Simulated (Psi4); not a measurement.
# MnH (SMILES [H][Mn]), step by step

Aim: a structure relaxation (septet MnH, USVWN-RPA/3-21G), then the energy (sextet MnH+, USVWN-RPA/3-21G), then a geometry optimisation (sextet MnH+, USVWN-RPA/3-21G), then the energy (septet MnH, USVWN-RPA/3-21G) of HMn. 

The results are computed with Psi4 1.11.

**What was measured.**

Huber and Herzberg, Constants of Diatomic Molecules quotes, for the gas: bond length 1.7311 Å.

How close the calculation comes is told below.

### Step 1. The structure to begin with

The species is MnH (2 atoms), meant as a septet with charge 0. SMILES: `[H][Mn]`. Geometry: a GFN2-xTB relaxation, a rough one for these elements and not checked as a minimum. The run starts from this shape.

Bond lengths: Mn1–H2 1.624 Å.

### Step 2. A geometry optimisation at USVWN-RPA/3-21G (density fitting) (run 1)

Input file hmn.xyz:

```xyz
2
HMn
Mn     0.000300     0.005880    -0.812040
H     -0.000300    -0.005880     0.812040
```

Input file run.py:

```python
import psi4

psi4.set_memory('1600 MB')
psi4.set_num_threads(1)
psi4.set_output_file('output.dat', False)

with open('hmn.xyz') as f:
    atoms = ''.join(f.readlines()[2:])
geom = psi4.geometry('0 7\n' + atoms + '')

psi4.set_options({
    'basis': '3-21G',
    'reference': 'uks',
})

E, wfn = psi4.optimize("svwn", return_wfn=True)
print('E =', round(E, 9))
print(geom.to_string(dtype='xyz', units='Angstrom'))
```

Launch:

```console
$ python run.py
```

output.dat:

```text
[...]
  Running in c2v symmetry.
[...]
  Nuclear repulsion =    8.145585532854618
[...]
  Multiplicity = 7
[...]
  Nalpha       = 16
  Nbeta        = 10
[...]
    Number of basis functions: 31
[...]
   @DF-UKS iter   1: -1143.28053360493504    9.31385e-02   7.49053e-02 ADIIS/DIIS
[...]
   @DF-UKS iter   7: -1144.11847706902154    4.54747e-13   3.20069e-09 DIIS
[...]
   @S^2 Observed:                1.200377453E+01
[...]
  @DF-UKS Final Energy: -1144.11847706902154
   => Energetics <=
    Nuclear Repulsion Energy =              7.8241269831551108
    One-Electron Energy =               -1595.5945390630884049
    Two-Electron Energy =                 494.2025151275062740
    DFT Exchange-Correlation Energy =     -50.5505801165946664
    Empirical Dispersion Energy =           0.0000000000000000
    VV10 Nonlocal Energy =                  0.0000000000000000
    Total Energy =                      -1144.1184770690215373
[...]
 Multipole Moments:
 ------------------------------------------------------------------------------------
     Multipole            Electronic (a.u.)      Nuclear  (a.u.)        Total (a.u.)
 ------------------------------------------------------------------------------------
 L = 1.  Multiply by 2.5417464519 to convert [e a0] to [Debye]
 Dipole X            :          0.0000000            0.0000000            0.0000000
 Dipole Y            :          0.0000000            0.0000000            0.0000000
 Dipole Z            :         -2.0815530            1.6986831           -0.3828699
 Magnitude           :                                                    0.3828699
[...]
  -Total Gradient:
     Atom            X                  Y                   Z
    ------   -----------------  -----------------  -----------------
       1        0.000000000000     0.000000000000     0.000041083805
       2        0.000000000000    -0.000000000000    -0.000041703215
[...]
    Final optimized geometry and variables:
    Molecular point group: c2v
    Full point group: C_inf_v
    Geometry (in Angstrom), charge = 0, multiplicity = 7:
    MN          -0.000000000000     0.000000000000    -0.030459471848
    H            0.000000000000     0.000000000000     1.660391187303
[...]
```

Standard output:

```text
Optimizer: Optimization complete!
E = -1144.118477069
2
0 7 HMn
Mn                    0.000000000000     0.000000000000    -0.030459471848
H                     0.000000000000     0.000000000000     1.660391187303
```

Wall time 7.5 s (1 thread of Intel Xeon Platinum 8488C (Sapphire Rapids), shared host); peak memory 0.24 GiB.

The path in brief:

```tsv
step	energy from the first frame kept (eV)	largest force (eV/Å)
0	0.0000	0.6216
1	-0.0188	0.1326
2	-0.0199	0.0166
3	-0.0199	0.0021
```

After the run. Bond lengths: Mn1–H2 1.691 Å.

### Step 3. The sextet cation: the energy at USVWN-RPA/3-21G (density fitting) (run 2)

Input file calc.dat:

```
memory 1.6 GB

molecule {
  1 6
  Mn     0.00056692     0.01112860    -1.53680465
  H     -0.00061227    -0.01200732     1.65835562
  units bohr
  symmetry c1
}

set {
  reference uks
}

e, wfn = energy('svwn/3-21G', return_wfn=True)
```

Launch:

```console
$ psi4 -i calc.dat -o calc.out -n 1
```

calc.out:

```text
[...]
  Running in c1 symmetry.
[...]
  Nuclear repulsion =    7.824128000851553
[...]
  Multiplicity = 6
[...]
  Nalpha       = 15
  Nbeta        = 10
[...]
    Number of basis functions: 31
[...]
   @DF-UKS iter   1: -1143.10460849923766    2.55122e-01   4.49059e-02 DIIS/ADIIS
[...]
   @DF-UKS iter  10: -1143.85742224747901   -4.23756e-09   3.08455e-07 DIIS
[...]
   @S^2 Observed:                8.793131214E+00
[...]
    Orbital Energies [Eh]
    ---------------------
    Alpha Occupied:
       1A   -232.411217     2A    -27.012406     3A    -23.136299
       4A    -23.136299     5A    -23.135550     6A     -3.374110
       7A     -2.272554     8A     -2.272554     9A     -2.270437
      10A     -0.561820    11A     -0.519037    12A     -0.519037
      13A     -0.518322    14A     -0.518322    15A     -0.489759
    Alpha Virtual:
      16A     -0.366172    17A     -0.272272    18A     -0.272272
      19A     -0.122346    20A     -0.116658    21A     -0.064933
      22A     -0.061759    23A     -0.061759    24A      0.799451
      25A      0.828261    26A      1.785224    27A      1.785225
[...]
  @DF-UKS Final Energy: -1143.85742224747901
   => Energetics <=
    Nuclear Repulsion Energy =              7.8241280008515526
    One-Electron Energy =               -1588.4351051018165890
    Two-Electron Energy =                 487.0706761855586819
    DFT Exchange-Correlation Energy =     -50.3171213320725315
    Empirical Dispersion Energy =           0.0000000000000000
    VV10 Nonlocal Energy =                  0.0000000000000000
    Total Energy =                      -1143.8574222474790076
[...]
 Multipole Moments:
 ------------------------------------------------------------------------------------
     Multipole            Electronic (a.u.)      Nuclear  (a.u.)        Total (a.u.)
 ------------------------------------------------------------------------------------
 L = 1.  Multiply by 2.5417464519 to convert [e a0] to [Debye]
 Dipole X            :         -0.0000000            0.0000000           -0.0000000
 Dipole Y            :          0.0000000           -0.0000000            0.0000000
 Dipole Z            :         -2.7139273            1.6986829           -1.0152444
 Magnitude           :                                                    1.0152444
[...]
```

It took 2.9 s on 1 thread of Intel Xeon Platinum 8488C (Sapphire Rapids), shared host; peak memory 0.21 GiB.

### Step 4. The sextet cation: a structure relaxation at USVWN-RPA/3-21G (density fitting) (run 3)

Input file input.in:

```
memory 1600 mb

molecule mol {
  1 6
  Mn
  H 1 1.69085
  units angstrom
  symmetry c1
}

set {
  basis 3-21G
  reference uks
}

optimize('svwn')
```

Launch:

```console
$ psi4 -n 1 input.in input.out
```

input.out:

```text
[...]
  Running in c1 symmetry.
[...]
  Nuclear repulsion =    7.824130033267292
[...]
  Multiplicity = 6
[...]
  Nalpha       = 15
  Nbeta        = 10
[...]
    Number of basis functions: 31
[...]
   @DF-UKS iter   1: -1143.10460879129641    2.55121e-01   4.49059e-02 ADIIS/DIIS
[...]
   @DF-UKS iter   6: -1143.86081760353818   -5.91172e-12   8.81486e-09 DIIS
[...]
   @S^2 Observed:                8.782190604E+00
[...]
  @DF-UKS Final Energy: -1143.86081760353818
   => Energetics <=
    Nuclear Repulsion Energy =              8.5078957154640715
    One-Electron Energy =               -1589.8024864833525953
    Two-Electron Energy =                 487.7720222498657563
    DFT Exchange-Correlation Energy =     -50.3382490855153861
    Empirical Dispersion Energy =           0.0000000000000000
    VV10 Nonlocal Energy =                  0.0000000000000000
    Total Energy =                      -1143.8608176035381803
[...]
 Multipole Moments:
 ------------------------------------------------------------------------------------
     Multipole            Electronic (a.u.)      Nuclear  (a.u.)        Total (a.u.)
 ------------------------------------------------------------------------------------
 L = 1.  Multiply by 2.5417464519 to convert [e a0] to [Debye]
 Dipole X            :         -0.0000000            0.0000000           -0.0000000
 Dipole Y            :          0.0000000            0.0000000            0.0000000
 Dipole Z            :         -2.5613397            1.5621621           -0.9991776
 Magnitude           :                                                    0.9991776
[...]
  -Total Gradient:
     Atom            X                  Y                   Z
    ------   -----------------  -----------------  -----------------
       1       -0.000000000000    -0.000000000000    -0.000085131573
       2       -0.000000000000    -0.000000000000     0.000084311617
[...]
    Final optimized geometry and variables:
    Molecular point group: c1
    Full point group: C_inf_v
    Geometry (in Angstrom), charge = 1, multiplicity = 6:
    MN
    H             1    1.554959
    Psi4 run time: 0:00:05.74
[...]
```

The script printed:

```text
Optimizer: Optimization complete!
```

Wall time 7.2 s (1 thread of Intel Xeon Platinum 8488C (Sapphire Rapids), shared host); peak memory 0.24 GiB.

The path in brief:

```tsv
step	energy from the first frame kept (eV)	largest force (eV/Å)
0	0.0000	1.2256
1	-0.0892	0.2670
2	-0.0920	0.1024
3	-0.0923	0.0348
4	-0.0924	0.0124
5	-0.0924	0.0044
```

After the run. Bond lengths: Mn1–H2 1.555 Å.

### Step 5. The energy at USVWN-RPA/3-21G (density fitting) (run 4)

Input file job.inp:

```
memory 1600 MB

molecule mol {
  0 7
  Mn     0.00056503     0.01109458    -1.53217860
  H     -0.00051967    -0.01018184     1.40619056
  units bohr
  symmetry c1
}

set basis 3-21G
set reference uks

e_tot = energy('svwn')
```

Launch:

```console
$ psi4 -n 1 job.inp job.out
```

job.out:

```text
[...]
  Running in c1 symmetry.
[...]
  Nuclear repulsion =    8.507897265249476
[...]
  Multiplicity = 7
[...]
  Nalpha       = 16
  Nbeta        = 10
[...]
    Number of basis functions: 31
[...]
   @DF-UKS iter   1: -1143.29724114997589    9.27176e-02   4.58597e-02 ADIIS/DIIS
[...]
   @DF-UKS iter  10: -1144.11514330315549   -9.59290e-10   3.00361e-07 DIIS
[...]
   @S^2 Observed:                1.200406203E+01
[...]
    Orbital Energies [Eh]
    ---------------------
    Alpha Occupied:
       1A   -232.123584     2A    -26.729404     3A    -22.852679
       4A    -22.852679     5A    -22.852151     6A     -3.093158
       7A     -1.992826     8A     -1.992826     9A     -1.988377
      10A     -0.322521    11A     -0.241832    12A     -0.241831
      13A     -0.241734    14A     -0.238311    15A     -0.238311
      16A     -0.144439
    Alpha Virtual:
      17A     -0.081320    18A     -0.081320    19A      0.025268
      20A      0.040966    21A      0.074158    22A      0.074158
      23A      0.133138    24A      1.009762    25A      1.068366
[...]
  @DF-UKS Final Energy: -1144.11514330315549
   => Energetics <=
    Nuclear Repulsion Energy =              8.5078972652494755
    One-Electron Energy =               -1596.9397442441836574
    Two-Electron Energy =                 494.8855362709016390
    DFT Exchange-Correlation Energy =     -50.5688325951230979
    Empirical Dispersion Energy =           0.0000000000000000
    VV10 Nonlocal Energy =                  0.0000000000000000
    Total Energy =                      -1144.1151433031554916
[...]
 Multipole Moments:
 ------------------------------------------------------------------------------------
     Multipole            Electronic (a.u.)      Nuclear  (a.u.)        Total (a.u.)
 ------------------------------------------------------------------------------------
 L = 1.  Multiply by 2.5417464519 to convert [e a0] to [Debye]
 Dipole X            :         -0.0000000            0.0000000           -0.0000000
 Dipole Y            :         -0.0000000            0.0000000           -0.0000000
 Dipole Z            :         -1.8002388            1.5621618           -0.2380770
 Magnitude           :                                                    0.2380770
[...]
```

Run time: 2.7 s. Hardware: 1 thread of Intel Xeon Platinum 8488C (Sapphire Rapids), shared host; peak memory 0.21 GiB.

### Step 6. What came out

| quantity | value |
| --- | --- |
| run 1, USVWN-RPA/3-21G: total energy at the end | -1144.11848 Eh |
| run 1, USVWN-RPA/3-21G: dipole moment | 0.97 D |
| run 1, USVWN-RPA/3-21G: HOMO energy (highest over α and β) | -4.11 eV |
| run 1, USVWN-RPA/3-21G: LUMO energy (lowest over α and β) | -3.54 eV |
| run 1, USVWN-RPA/3-21G: bond length | 1.691 Å |
| run 1, USVWN-RPA/3-21G: ⟨S²⟩ | 12.004 |
| sextet cation, run 2: total energy | -1143.85742 Eh |
| sextet cation, run 2: HOMO energy (highest over α and β) | -13.33 eV |
| sextet cation, run 2: LUMO energy (lowest over α and β) | -10.33 eV |
| sextet cation, run 2: ⟨S²⟩ | 8.793 |
| sextet cation, run 3: total energy at the end | -1143.86082 Eh |
| sextet cation, run 3: HOMO energy (highest over α and β) | -13.29 eV |
| sextet cation, run 3: LUMO energy (lowest over α and β) | -10.39 eV |
| sextet cation, run 3: bond length | 1.555 Å |
| sextet cation, run 3: ⟨S²⟩ | 8.782 |
| run 4, USVWN-RPA/3-21G: total energy | -1144.11514 Eh |
| run 4, USVWN-RPA/3-21G: dipole moment | 0.61 D |
| run 4, USVWN-RPA/3-21G: HOMO energy (highest over α and β) | -3.93 eV |
| run 4, USVWN-RPA/3-21G: LUMO energy (lowest over α and β) | -3.60 eV |
| adiabatic ionisation energy (to the sextet cation, no zero-point term) | 7.011 eV |

In words: The adiabatic ionisation energy (to the sextet cation, no zero-point term) is 7.01 eV (162 kcal/mol). The optimisation (run 1, USVWN-RPA/3-21G) took 4 steps and changed the energy by -0.020 eV. Experiment gives 1.731 Å for the bond length (Huber and Herzberg, Constants of Diatomic Molecules), so the computed value is 0.040 Å (2.3 %) too low. The optimisation (sextet cation, run 3) took 6 steps and changed the energy by -0.092 eV.
